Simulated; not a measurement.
# Sn: a listed cell, distorted in several ways, part 2 of 2

How do energy, forces, pressure and gap of Sn change under random distortions, swapped elements, distortions that keep the symmetry? Each case is one self-consistent run.

DFT PBEsol, scalar-relativistic, plane waves, PAW. The steps go on from the part before.

### 7 Changing settings: ecutwfc 40.4 Ry, occupations.width 0.01

input.yaml reads:

```yaml
crystal:
  lattice:
    - [-1.191964173, 1.191964173, 2.3120900614]
    - [1.191964173, -1.191964173, 2.3120900614]
    - [1.191964173, 1.191964173, -2.3120900614]
  atoms:
    - { symbol: C, position: [0.0, 0.0, 0.0] }
basis:
  ecutwfc: "40.4 Ry"
kpoints:
  mp_grid: { grid: [24, 24, 24] }
hamiltonian:
  xc: pbesol
scf:
  occupations: { method: gaussian, width: 0.01 }
output:
  forces: true
  eigenvalues: true
  stress: true
```

Command:

```
$ dft run input.yaml --threads 1 --pin off --max-ram 1331MiB --backend cpu --events-out ev --progress --plain --runs-dir out
```

What it wrote, cut to the lines that bear on the results:

```text
Warning: RAYON_NUM_THREADS=1 ignored (pool sized by the plan → 1); use --threads N
[...]
Pseudopotentials: kind: paw
Pseudopotential: C, paw, valence charge 4, recommended cutoff 420 eV (normal), C.paw
Functional definition: PBEsol
[...]
Crystal: 1 atoms, lattice volume = 13.140 Å³
Basis set: ecut = 549.6700021689576 eV, 397 PW (Γ), exchange–correlation on 48×48×48 points (8 copies of the dense FFT grid, shifted against one another)
Bands: 6, of which v1, the nominal top of the filled ones, is band 2 counted from 1 (1 counted from 0)
Symmetry: 16 space group operations
Space group: I4/mmm (ITA 139), of the structure as read, at distance tolerance 2.4e-5 Å
k-points: 1063 of 13824
[...]
SCF iter   1: F=—  HF=-241.324261 eV  |F-HF|=—  |Δ(HF+E_count)|=         —  Δρ=7.02e-3  dr2=5.33e-3  ethr=1.77e-3  ⟨swp⟩=6.8  Hψ=54779  notcnv=0
[...]
SCF iter   6: F=-241.322044 eV  HF=-241.322044 eV  |F-HF|=2.40e-10  |Δ(HF+E_count)|=   1.45e-8  Δρ=2.04e-6  dr2=4.83e-10  ethr=1.29e-9  ⟨swp⟩=1.9  Hψ=20245  notcnv=0
[...]
SCF converged after 6 iterations
Free energy (F): -241.322044 eV
[...]
E sigma→0 (E₀):  -241.322028 eV
Entropy (-TS):   -0.000032 eV (-0.032 meV/atom)
Fermi energy:    2.856426 eV
[...]
--- Forces (eV/Å), atoms counted from 1 ---
  atom   1  C      0.00000000     0.00000000     0.00000000
[...]
--- Stress (GPa, compression-positive) ---
      -42.583371      -0.000000       0.000000
       -0.000000     -42.583371      -0.000000
        0.000000      -0.000000     -21.981468
  P = ⅓ Tr σ = -35.7161 GPa (-357.161 kbar)
--- Band table (eV; the first three rows and the last of 1063) ---
  k-point 0: bands = ["-9.9334", "6.0290", "7.8730", "7.8730", "18.7434", "25.3471"]
[...]
```

It took 12 s on 1 thread of an Arm CPU, shared host; peak memory 0.43 GiB.

| run | ending | energy change | pressure (GPa) | gap (eV) | force (eV/Å) | cycles | time |
| --- | --- | --- | --- | --- | --- | --- | --- |
| step 6 | converged | 0 | -35.7 | 0.00 | 0.00 | 6 | 10 s |
| variant | converged | -2.4 meV/atom (σ→0) | -35.7 | 0.00 | 0.00 | 6 | 12 s |

Changing the cutoff and smearing moves the energy by -2.4 meV/atom (σ→0 values). More than one kind of setting changed, and this run alone doesn't tell their shares apart.

### 8 A change within the space group

What differs from the listed cell: strain xx, yy, zz, yz, xz, xy = +2.8, +2.8, +1.3, +0.0, +0.0, +0.0 %.

input.yaml reads:

```yaml
crystal:
  lattice:
    - [-1.6351478325, 1.6351478325, 2.9532910415]
    - [1.6351478325, -1.6351478325, 2.9532910415]
    - [1.6351478325, 1.6351478325, -2.9532910415]
  atoms:
    - { symbol: Sn, position: [0.0, 0.0, 0.0] }
basis:
  ecutwfc: 420
kpoints:
  mp_grid: { grid: [18, 18, 18] }
hamiltonian:
  xc: pbesol
scf:
  occupations: { method: gaussian, width: 0.1 }
output:
  forces: true
  stress: true
  eigenvalues: true
  populations: true
```

Command:

```
$ dft run input.yaml --threads 1 --pin off --max-ram 1331MiB --backend cpu --events-out ev --progress --plain --runs-dir out
```

What it wrote, cut to the lines that bear on the results:

```text
Warning: RAYON_NUM_THREADS=1 ignored (pool sized by the plan → 1); use --threads N
[...]
[... 3 set-up lines as earlier in the session ...]
[...]
Crystal: 1 atoms, lattice volume = 31.585 Å³
Basis set: ecut = 420 eV, 637 PW (Γ), exchange–correlation on 54×54×54 points (8 copies of the dense FFT grid, shifted against one another)
Bands: 11, of which v1, the nominal top of the filled ones, is band 7 counted from 1 (6 counted from 0)
[... 2 set-up lines as earlier in the session ...]
k-points: 480 of 5832
[...]
SCF iter   1: F=—  HF=-5949.618481 eV  |F-HF|=—  |Δ(HF+E_count)|=         —  Δρ=2.45e-3  dr2=1.07e-3  ethr=1.77e-3  ⟨swp⟩=5.0  Hψ=31411  notcnv=0
[...]
SCF iter   7: F=-5949.617265 eV  HF=-5949.617265 eV  |F-HF|=9.81e-9  |Δ(HF+E_count)|=   1.07e-7  Δρ=4.53e-6  dr2=7.01e-9  ethr=7.14e-10  ⟨swp⟩=6.2  Hψ=24520  notcnv=0
[...]
SCF converged after 7 iterations
Free energy (F): -5949.617265 eV
[...]
E sigma→0 (E₀):  -5949.615651 eV
Entropy (-TS):   -0.003228 eV (-3.228 meV/atom)
Fermi energy:    8.660578 eV
[...]
--- Forces (eV/Å), atoms counted from 1 ---
  atom   1  Sn     0.00000000     0.00000000     0.00000000
[...]
--- Stress (GPa, compression-positive) ---
       -5.636956      -0.000000       0.000000
       -0.000000      -5.636956       0.000000
        0.000000       0.000000      -6.977147
  P = ⅓ Tr σ = -6.0837 GPa (-60.837 kbar)
--- Band table (eV; the first three rows and the last of 480) ---
  k-point 0: bands = ["-12.8633", "-12.8039", "-12.7389", "-12.7389", "-12.6663", "-1.5058", "14.1310", "15.3671", "15.3671", "19.0564", "19.2564"]
[...]
--- Löwdin populations: 1 site ---
  site symbol       q [e]
     0     Sn     13.9699
  spilling = 0.002150 (of n_electrons = 14.000000)
```

It took 14 s on 1 thread of an Arm CPU, shared host; peak memory 0.42 GiB.

By site:

```csv
atom,Löwdin electrons
Sn1,13.97
```

### 9 Variant: mp_grid.grid [22, 22, 22]

Changes to input.yaml since step 8:

```diff
@@ -10,3 +10,3 @@
 kpoints:
-  mp_grid: { grid: [18, 18, 18] }
+  mp_grid: { grid: [22, 22, 22] }
 hamiltonian:
@@ -17,4 +17,3 @@
   forces: true
+  eigenvalues: true
   stress: true
-  eigenvalues: true
-  populations: true
```

Command:

```
$ dft run input.yaml --threads 1 --pin off --max-ram 1331MiB --backend cpu --events-out ev --progress --plain --runs-dir out
```

What it wrote, cut to the lines that bear on the results:

```text
Warning: RAYON_NUM_THREADS=1 ignored (pool sized by the plan → 1); use --threads N
[...]
[... 3 set-up lines as earlier in the session ...]
[...]
Crystal: 1 atoms, lattice volume = 31.585 Å³
Basis set: ecut = 420 eV, 637 PW (Γ), exchange–correlation on 54×54×54 points (8 copies of the dense FFT grid, shifted against one another)
Bands: 11, of which v1, the nominal top of the filled ones, is band 7 counted from 1 (6 counted from 0)
[... 2 set-up lines as earlier in the session ...]
k-points: 834 of 10648
[...]
SCF iter   1: F=—  HF=-5949.618902 eV  |F-HF|=—  |Δ(HF+E_count)|=         —  Δρ=2.46e-3  dr2=1.08e-3  ethr=1.77e-3  ⟨swp⟩=5.0  Hψ=54580  notcnv=0
[...]
SCF iter   7: F=-5949.617692 eV  HF=-5949.617692 eV  |F-HF|=8.04e-9  |Δ(HF+E_count)|=   1.04e-7  Δρ=4.10e-6  dr2=5.85e-9  ethr=7.14e-10  ⟨swp⟩=6.2  Hψ=42733  notcnv=0
[...]
SCF converged after 7 iterations
Free energy (F): -5949.617692 eV
[...]
E sigma→0 (E₀):  -5949.616097 eV
Entropy (-TS):   -0.003191 eV (-3.191 meV/atom)
Fermi energy:    8.647825 eV
[...]
--- Forces (eV/Å), atoms counted from 1 ---
  atom   1  Sn     0.00000000     0.00000000     0.00000000
[...]
--- Stress (GPa, compression-positive) ---
       -5.621719      -0.000000       0.000000
       -0.000000      -5.621719       0.000000
        0.000000      -0.000000      -7.011134
  P = ⅓ Tr σ = -6.0849 GPa (-60.849 kbar)
--- Band table (eV; the first three rows and the last of 834) ---
  k-point 0: bands = ["-12.8637", "-12.8043", "-12.7393", "-12.7393", "-12.6667", "-1.5059", "14.1308", "15.3669", "15.3669", "19.0563", "19.2563"]
[...]
```

It took 20 s on 1 thread of an Arm CPU, shared host; peak memory 0.54 GiB.

| run | ending | energy change | pressure (GPa) | gap (eV) | force (eV/Å) | cycles | time |
| --- | --- | --- | --- | --- | --- | --- | --- |
| step 8 | converged | 0 | -6.1 | 0.00 | 0.00 | 7 | 14 s |
| variant | converged | -0.4 meV/atom | -6.1 | 0.00 | 0.00 | 7 | 20 s |

Changing the k-point mesh hardly moves the energy: -0.4 meV/atom.

### 10 A random distortion, cell strained

The change: strain xx, yy, zz, yz, xz, xy = +1.5, +1.2, +1.7, -1.0, +0.9, -0.3 %.

input.yaml reads:

```yaml
crystal:
  lattice:
    - [-1.593068386, 1.5860751425, 2.9353178385]
    - [1.645316834, -1.6443881425, 2.9956390785]
    - [1.583205736, 1.6345254925, -2.9671328385]
  atoms:
    - { symbol: Sn, position: [0.0, 0.0, 0.0] }
basis:
  ecutwfc: 420
kpoints:
  mp_grid: { grid: [14, 14, 16] }
hamiltonian:
  xc: pbesol
scf:
  occupations: { method: gaussian, width: 0.1 }
output:
  forces: true
  stress: true
  eigenvalues: true
```

Command:

```
$ dft run input.yaml --threads 1 --pin off --max-ram 1331MiB --backend cpu --events-out ev --progress --plain --runs-dir out
```

What it wrote, cut to the lines that bear on the results:

```text
Warning: RAYON_NUM_THREADS=1 ignored (pool sized by the plan → 1); use --threads N
[...]
[... 3 set-up lines as earlier in the session ...]
[...]
Crystal: 1 atoms, lattice volume = 30.829 Å³
Basis set: ecut = 420 eV, 605 PW (Γ), exchange–correlation on 50×54×50 points (8 copies of the dense FFT grid, shifted against one another)
Bands: 11, of which v1, the nominal top of the filled ones, is band 7 counted from 1 (6 counted from 0)
Symmetry: 2 space group operations
Space group: P-1 (ITA 2), of the structure as read, at distance tolerance 3.1e-5 Å
k-points: 1572 of 3136
[...]
SCF iter   1: F=—  HF=-5949.644967 eV  |F-HF|=—  |Δ(HF+E_count)|=         —  Δρ=2.50e-3  dr2=1.15e-3  ethr=1.77e-3  ⟨swp⟩=5.0  Hψ=102553  notcnv=0
[...]
SCF iter   6: F=-5949.643694 eV  HF=-5949.643694 eV  |F-HF|=1.22e-7  |Δ(HF+E_count)|=   1.05e-6  Δρ=1.64e-5  dr2=9.39e-8  ethr=7.14e-10  ⟨swp⟩=4.3  Hψ=80694  notcnv=0
[...]
SCF converged after 6 iterations
Free energy (F): -5949.643694 eV
[...]
E sigma→0 (E₀):  -5949.642543 eV
Entropy (-TS):   -0.002302 eV (-2.302 meV/atom)
Fermi energy:    8.970885 eV
[...]
--- Forces (eV/Å), atoms counted from 1 ---
  atom   1  Sn     0.00000000     0.00000000     0.00000000
[...]
--- Stress (GPa, compression-positive) ---
       -4.955040      -0.047196      -0.004025
       -0.047196      -4.675940       0.132235
       -0.004025       0.132235      -6.663573
  P = ⅓ Tr σ = -5.4315 GPa (-54.315 kbar)
--- Band table (eV; the first three rows and the last of 1572) ---
  k-point 0: bands = ["-12.5736", "-12.5042", "-12.4257", "-12.4236", "-12.3463", "-1.3534", "14.3807", "15.8465", "15.9193", "19.1475", "19.6757"]
[...]
```

Run time: 35 s. Hardware: 1 thread of an Arm CPU, shared host; peak memory 0.75 GiB.

### 11 Summary of results

This closing draws on all 2 parts.

| step | case | energy (meV/atom) | pressure (GPa) | largest force (eV/Å) | gap on the mesh (eV) |
| --- | --- | --- | --- | --- | --- |
| 3 | substitution of an element, cell strained: Sn → Pb | n/a | 2.1 | 0.00 | 0.00 |
| 4 | a distortion that keeps the symmetry | +0.0 | -7.1 | 0.00 | 0.00 |
| 6 | substitution of an element, cell strained: Sn → C | n/a | -35.7 | 0.00 | 0.00 |
| 8 | a change within the space group | -97.4 | -6.1 | 0.00 | 0.00 |
| 10 | a random distortion, cell strained | -124.3* | -5.4 | 0.00 | 0.00 |

Energies are counted from step 4, with the smearing taken to zero; a star marks another k mesh, which can shift energies by itself, so starred rows don't rank against the others. Other atoms or functionals have another zero of energy (n/a). A gap of 0.00 means none on the mesh at this level.

With one atom in the cell, moving it shifts the whole crystal, so no force arises from that. The distorted cells of the listed formula and level show no gap on the mesh. Spin-orbit coupling is left out for Pb.
